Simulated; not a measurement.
**C3F6: geometry and vibrations**

The task is to find a stationary geometry of C3F6, check the end point by its vibrations and derive ideal-gas thermochemistry.

Computed with an electronic-structure code, Gaussian basis. Level: RKS PBE0-D4/def2-TZVP.

Levels to be run: relaxation at PBE-D4/def2-SVP; relaxation at PBE0-D4/def2-TZVP; harmonic vibrations at the same level.

1 further run of the same task is left out (set aside as unsound or not needed).

**Experimental background.**

From “New Volatile Perfluorinated Amidine–Carboxylate Copper(II) Complexes as Promising Precursors in CVD and FEBID Methods”, 2021, pmc:8230148, for the gas of C3F6: vibrational band 1396 cm⁻¹; vibrational band 1795 cm⁻¹.

The results are compared with them further down.

## 1. The starting structure

9 atoms, charge 0, spin multiplicity 1.

Atoms are counted from 1 here; the program's logs count them from 0.

Bond lengths: F1–C2 1.393 Å, C2–F3 1.341 Å, C2–C4 1.291 Å, C4–F5 1.352 Å, C4–C6 1.536 Å, C6–F7 1.373 Å, C6–F8 1.325 Å, C6–F9 1.387 Å. Angles: F1–C2–F3 118.2°, F1–C2–C4 124.8°, F3–C2–C4 117.0°, C2–C4–F5 121.0°, C2–C4–C6 123.1°, F5–C4–C6 115.4°, C4–C6–F7 112.1°, C4–C6–F8 112.5°, C4–C6–F9 111.4°, F7–C6–F8 108.0°, F7–C6–F9 105.1°, F8–C6–F9 107.4°.

Geometry (Å):

```
F     1.15710   -1.77620    0.17610
C     1.05810   -0.64100   -0.62450
F     1.91550   -0.51160   -1.64790
C     0.23060    0.33020   -0.42560
F     0.17330    1.38200   -1.27330
C    -0.85950    0.29490    0.65590
F    -0.76930   -0.82620    1.44310
F    -2.08170    0.33910    0.14630
F    -0.73570    1.36240    1.53290
```

The start is a force-field geometry with small random shifts, so a cheaper pass at PBE-D4/def2-SVP comes first.

## 2. Geometry optimisation, PBE-D4/def2-SVP (cheap first pass)

in.yaml

```yaml
crystal:
  periodic: [false, false, false]
  atoms:
    - {symbol: F, position_ang: [1.157100, -1.776200, 0.176100]}
    - {symbol: C, position_ang: [1.058100, -0.641000, -0.624500]}
    - {symbol: F, position_ang: [1.915500, -0.511600, -1.647900]}
    - {symbol: C, position_ang: [0.230600, 0.330200, -0.425600]}
    - {symbol: F, position_ang: [0.173300, 1.382000, -1.273300]}
    - {symbol: C, position_ang: [-0.859500, 0.294900, 0.655900]}
    - {symbol: F, position_ang: [-0.769300, -0.826200, 1.443100]}
    - {symbol: F, position_ang: [-2.081700, 0.339100, 0.146300]}
    - {symbol: F, position_ang: [-0.735700, 1.362400, 1.532900]}
basis:
  gaussian: {orbitals: def2-SVP}
hamiltonian: {xc: pbe, dispersion: d4}
relax: {f_tol: 0.03, max_steps: 200}
```

On the command line:

```console
$ dft run in.yaml --threads 2 --pin off --events-out ev --progress --plain --max-ram 32768MiB --backend cpu
```

Standard output, cut to the lines that bear on the results:

```text
Functional definition: PBE
  name "PBE"
  cite "Perdew, Burke & Ernzerhof, Phys. Rev. Lett. 77, 3865 (1996) doi:10.1103/PhysRevLett.77.3865"
  parent pbe
[...]
1362 factors; their error is unknown
[...]
mean field -19376.90081626 eV, -712.0879708624 hartree, gradient 4.5e-5 eV, S^2 0.000000; 0 other end points of the search recorded, 0 dependent functions left out
[...]
reference -19376.90083101 eV, -712.0879714046 hartree; 36, 36 occupied and 90, 90 virtual orbitals, 1362 factors
relax step   1: F+E_penalty+E_count = -19377.09288418 eV  Δ(F+E_penalty+E_count) = +0.000e0 eV  max|allowed force component| = 3.607e0 eV/Å  Δτ_max = 0.0000 Å  (30 SCF iters, accepted)
[...]
relax step   5: F+E_penalty+E_count = -19377.52328464 eV  Δ(F+E_penalty+E_count) = -3.468e-3 eV  max|allowed force component| = 1.050e-1 eV/Å  Δτ_max = 0.0399 Å  (30 SCF iters, accepted)
[...]
relax step   6: F+E_penalty+E_count = -19377.52384346 eV  Δ(F+E_penalty+E_count) = -5.588e-4 eV  max|allowed force component| = 1.510e-2 eV/Å  Δτ_max = 0.0202 Å  (31 SCF iters, accepted)
1362 factors; their error is unknown
[...]
mean field -19377.33258169 eV, -712.1038379494 hartree, gradient 1.5e-5 eV, S^2 0.000000; 1 other end points of the search recorded, 0 dependent functions left out
[...]
reference -19377.33259672 eV, -712.1038385018 hartree; 36, 36 occupied and 90, 90 virtual orbitals, 1362 factors
Total energy: -19377.52385849 eV, -712.1108672420 hartree
Atom 0 at     1.247449    -1.750261     0.084949 Å, force     0.003259     0.008298    -0.013044 eV/Å
Atom 1 at     1.097011    -0.655432    -0.629645 Å, force    -0.002076     0.010441    -0.005750 eV/Å
Atom 2 at     1.970817    -0.570982    -1.612796 Å, force    -0.012547     0.000425     0.011554 eV/Å
Atom 3 at     0.163490     0.295271    -0.409046 Å, force     0.000434    -0.009269     0.009523 eV/Å
Atom 4 at     0.117741     1.370398    -1.211601 Å, force     0.004700    -0.010115     0.003071 eV/Å
Atom 5 at    -0.874587     0.304696     0.681832 Å, force     0.015105    -0.014774    -0.000081 eV/Å
Atom 6 at    -0.812015    -0.809608     1.434784 Å, force    -0.006708     0.003402     0.004055 eV/Å
Atom 7 at    -2.115024     0.394856     0.153852 Å, force    -0.000121     0.003794    -0.005733 eV/Å
Atom 8 at    -0.706484     1.374661     1.490671 Å, force    -0.002045     0.007798    -0.003596 eV/Å
Dipole moment:     0.161498    -0.129481    -0.069667 e Å
```

Wall time 14 s (2 threads of AMD EPYC 7R13, shared host).

Along the way: (the energy doesn't fall at every step)

```csv
step,energy from step 1 (eV),largest force component (eV/Å)
1,0.0000,3.6071
2,-0.3593,1.2031
3,-0.3155,1.9947
4,-0.4269,0.1912
5,-0.4304,0.1050
6,-0.4310,0.0151
```

Close pairs (by a distance rule), those that changed most:

```csv
bond,before (Å),after (Å),change (Å)
F1–C2,1.393,1.316,-0.077
C2–C4,1.291,1.351,+0.059
C6–F9,1.387,1.352,-0.035
C4–C6,1.536,1.506,-0.030
C6–F7,1.373,1.346,-0.027
C6–F8,1.325,1.351,+0.026
C2–F3,1.341,1.318,-0.023
C4–F5,1.352,1.342,-0.010
```

## 3. Optimising with PBE0-D4/def2-TZVP

in.yaml

```yaml
crystal:
  periodic: [false, false, false]
  atoms:
    - {symbol: F, position_ang: [1.247449, -1.750261, 0.084949]}
    - {symbol: C, position_ang: [1.097011, -0.655432, -0.629645]}
    - {symbol: F, position_ang: [1.970817, -0.570982, -1.612796]}
    - {symbol: C, position_ang: [0.163490, 0.295271, -0.409046]}
    - {symbol: F, position_ang: [0.117741, 1.370398, -1.211601]}
    - {symbol: C, position_ang: [-0.874587, 0.304696, 0.681832]}
    - {symbol: F, position_ang: [-0.812015, -0.809608, 1.434784]}
    - {symbol: F, position_ang: [-2.115024, 0.394856, 0.153852]}
    - {symbol: F, position_ang: [-0.706484, 1.374661, 1.490671]}
basis:
  gaussian: {orbitals: def2-TZVP}
hamiltonian: {xc: pbe0, dispersion: d4}
relax: {f_tol: 0.005, max_steps: 150}
```

On the command line:

```console
$ dft run in.yaml --threads 2 --pin off --events-out ev --progress --plain --max-ram 32768MiB --backend cuda --devices 0, --max-vram 18GiB
```

Standard output, cut to the lines that bear on the results:

```text
Functional definition: PBE0
  name "PBE0"
  cite "Adamo & Barone, J. Chem. Phys. 110, 6158 (1999) doi:10.1063/1.478522"
  cite "Perdew, Burke & Ernzerhof, Phys. Rev. Lett. 77, 3865 (1996) doi:10.1103/PhysRevLett.77.3865"
  parent pbe
[...]
1476 factors; their error is unknown
[...]
mean field -19400.32595519 eV, -712.9488288401 hartree, gradient 3.0e-5 eV, S^2 0.000000; 0 other end points of the search recorded, 0 dependent functions left out
[...]
reference -19400.32597409 eV, -712.9488295344 hartree; 36, 36 occupied and 243, 243 virtual orbitals, 1476 factors
relax step   1: F+E_penalty+E_count = -19400.48587692 eV  Δ(F+E_penalty+E_count) = +0.000e0 eV  max|allowed force component| = 7.675e-1 eV/Å  Δτ_max = 0.0000 Å  (30 SCF iters, accepted)
[...]
Total energy: -19400.54575961 eV, -712.9569065035 hartree
Atom 0 at     1.230090    -1.745115     0.058498 Å, force    -0.000217     0.000053    -0.000172 eV/Å
Atom 1 at     1.081664    -0.650051    -0.627426 Å, force    -0.000170     0.000058    -0.000078 eV/Å
Atom 2 at     1.945465    -0.561129    -1.599319 Å, force     0.000560     0.000095    -0.000095 eV/Å
Atom 3 at     0.172624     0.287968    -0.397082 Å, force    -0.000700     0.000073     0.000610 eV/Å
Atom 4 at     0.135019     1.361865    -1.182396 Å, force     0.000059    -0.000254    -0.000322 eV/Å
Atom 5 at    -0.866373     0.300901     0.679276 Å, force     0.000523    -0.000165     0.000090 eV/Å
Atom 6 at    -0.801846    -0.783002     1.444360 Å, force    -0.000069    -0.000160     0.000052 eV/Å
Atom 7 at    -2.090030     0.367175     0.147494 Å, force     0.000121     0.000134     0.000002 eV/Å
Atom 8 at    -0.718216     1.374987     1.459594 Å, force    -0.000108     0.000166    -0.000088 eV/Å
Dipole moment:     0.168330    -0.137019    -0.070782 e Å
```

It took 17 s on 1 × H100 (card shared with other runs) with 2 threads of AMD EPYC 7R13, shared host; peak host memory 0.89 GiB.

Step by step:

```csv
step,energy from step 1 (eV),largest force component (eV/Å)
1,0.0000,0.7675
2,-0.0532,0.3047
3,-0.0597,0.0185
4,-0.0597,0.0107
5,-0.0598,0.0075
6,-0.0599,0.0071
7,-0.0599,0.0100
8,-0.0599,0.0007
```

Distances of close pairs at the start and the end, largest changes first:

```csv
bond,before (Å),after (Å),change (Å)
C2–C4,1.351,1.326,-0.024
C6–F7,1.346,1.328,-0.018
C6–F9,1.352,1.336,-0.016
F1–C2,1.316,1.301,-0.015
C6–F8,1.351,1.336,-0.015
C2–F3,1.318,1.303,-0.015
C4–F5,1.342,1.331,-0.011
C4–C6,1.506,1.496,-0.010
```

Mulliken charges at the end point, from the run's report:

```csv
atom,value (e)
F1,-0.12
C2,0.35
F3,-0.12
C4,0.03
F5,-0.16
C6,0.45
F7,-0.14
F8,-0.14
F9,-0.14
```

## 4. Vibrations by finite differences

in.yaml

```yaml
crystal:
  periodic: [false, false, false]
  atoms:
    - {symbol: F, position_ang: [1.230090, -1.745115, 0.058498]}
    - {symbol: C, position_ang: [1.081664, -0.650051, -0.627426]}
    - {symbol: F, position_ang: [1.945465, -0.561129, -1.599319]}
    - {symbol: C, position_ang: [0.172624, 0.287968, -0.397082]}
    - {symbol: F, position_ang: [0.135019, 1.361865, -1.182396]}
    - {symbol: C, position_ang: [-0.866373, 0.300901, 0.679276]}
    - {symbol: F, position_ang: [-0.801846, -0.783002, 1.444360]}
    - {symbol: F, position_ang: [-2.090030, 0.367175, 0.147494]}
    - {symbol: F, position_ang: [-0.718216, 1.374987, 1.459594]}
basis:
  gaussian: {orbitals: def2-TZVP}
hamiltonian: {xc: pbe0, dispersion: d4}
phonons: {temperatures: {t_min: 298.15, t_max: 900, t_step: 200}}
```

Launched as before.

Standard output, cut to the lines that bear on the results:

```text
Functional definition: PBE0
  name "PBE0"
  cite "Adamo & Barone, J. Chem. Phys. 110, 6158 (1999) doi:10.1063/1.478522"
  cite "Perdew, Burke & Ernzerhof, Phys. Rev. Lett. 77, 3865 (1996) doi:10.1103/PhysRevLett.77.3865"
  parent pbe
[...]
1476 factors; their error is unknown
[...]
mean field -19400.38471983 eV, -712.9509884008 hartree, gradient 3.0e-5 eV, S^2 0.000000; 0 other end points of the search recorded, 0 dependent functions left out
[...]
reference -19400.38473858 eV, -712.9509890898 hartree; 36, 36 occupied and 243, 243 virtual orbitals, 1476 factors
[...]
1476 factors; their error is unknown
mean field -19400.38471258 eV, -712.9509881341 hartree, gradient 1.5e-6 eV, S^2 0.000000; 0 other end points of the search recorded, 0 dependent functions left out
[...]
reference -19400.38473132 eV, -712.9509888230 hartree; 36, 36 occupied and 243, 243 virtual orbitals, 1476 factors
[...]
Atom 1 at     1.081664    -0.650051    -0.627426 Å, force    -0.000172     0.000062    -0.000075 eV/Å
Atom 2 at     1.945465    -0.561129    -1.599319 Å, force     0.000567     0.000089    -0.000100 eV/Å
Atom 3 at     0.172624     0.287968    -0.397082 Å, force    -0.000725     0.000084     0.000577 eV/Å
Atom 4 at     0.135019     1.361865    -1.182396 Å, force     0.000069    -0.000255    -0.000308 eV/Å
Atom 5 at    -0.866373     0.300901     0.679276 Å, force     0.000532    -0.000146     0.000121 eV/Å
Atom 6 at    -0.801846    -0.783002     1.444360 Å, force    -0.000081    -0.000171     0.000043 eV/Å
Atom 7 at    -2.090030     0.367175     0.147494 Å, force     0.000129     0.000130     0.000012 eV/Å
Atom 8 at    -0.718216     1.374987     1.459594 Å, force    -0.000111     0.000157    -0.000107 eV/Å
Dipole moment:     0.168331    -0.137019    -0.070782 e Å
Vibrations: 37.72 127.55 176.74 249.95 258.22 365.92 374.18 469.62 518.24 582.21 609.16 667.16 681.96 782.39 1061.22 1188.97 1235.15 1245.52 1364.93 1421.08 1860.44 cm⁻¹, zero-point energy 0.947136 eV
```

It took 74 s on 1 × H100 (card shared with other runs) with 2 threads of AMD EPYC 7R13, shared host; peak host memory 0.89 GiB.

Motions are named by where the mode's potential energy lies. Wavenumbers, unscaled:

```csv
mode,cm⁻¹,motion
1,38,torsion
2,128,torsion
3,177,bend
4,250,torsion with bend
5,258,bend
6,366,bend with C–C stretch
7,374,bend
8,470,bend with torsion
9,518,bend
10,582,torsion
11,609,bend with C–F stretch
12,667,bend with C–F stretch
13,682,torsion
14,782,C–F stretch with bend
15,1061,C–F stretch
16,1189,C–F stretch
17,1235,C–F stretch
18,1246,C–F stretch
19,1365,C–F stretch
20,1421,C–F and C–C stretch
21,1860,C–C stretch
```

Ideal gas, rigid rotor and harmonic oscillator at 298.15 K and 1 bar, with symmetry number 1:

```csv
term,value
zero-point energy,91.4 kJ/mol
H(298) − E,114.4 kJ/mol
"entropy, translation",171.3 J/(mol K)
"entropy, rotation",121.3 J/(mol K)
"entropy, vibration",82.3 J/(mol K)
"entropy, total",375.0 J/(mol K)
```

## 5. Summary of results

| quantity | value |
| --- | --- |
| point group | Cs |
| steps | 6 + 8 |
| shift from the start (rms) | 0.077 Å |
| total energy | -19400.5458 eV |
| dispersion term | -161 meV |
| dipole moment | 1.10 D |
| lowest, highest wavenumber | 38, 1860 cm⁻¹ |
| zero-point energy | 91.4 kJ/mol |
| entropy at 298.15 K | 375.0 J/(mol K) |

What this shows: The atoms moved 0.08 Å (rms) from the start; the bond that changed most is F1–C2, from 1.393 to 1.301 Å. No mode is imaginary: a true minimum at this level. The stiffest mode, 1860 cm⁻¹, is a C–C stretch, and 3 modes under 200 cm⁻¹ make the vibrational entropy uncertain. Harmonic hybrid wavenumbers usually lie a few per cent above measured fundamentals. The largest Mulliken charge, +0.45 e, sits on C6.

Measured bands beside the harmonic value that lies nearest after scaling by 0.96 (printed unscaled): 1396 cm⁻¹ (“New Volatile Perfluorinated Amidine–Carboxylate Copper(II) Complexes as Promising Precursors in CVD and FEBID Methods”, 2021, pmc:8230148), calculated 1421 cm⁻¹; 1795 cm⁻¹ (“New Volatile Perfluorinated Amidine–Carboxylate Copper(II) Complexes as Promising Precursors in CVD and FEBID Methods”, 2021, pmc:8230148), calculated 1860 cm⁻¹. The calculated values lie +1.8 to +3.6 % away; anharmonicity is left out, and bands are matched by nearness alone, so a match can be wrong and a large miss can look smaller than it is.
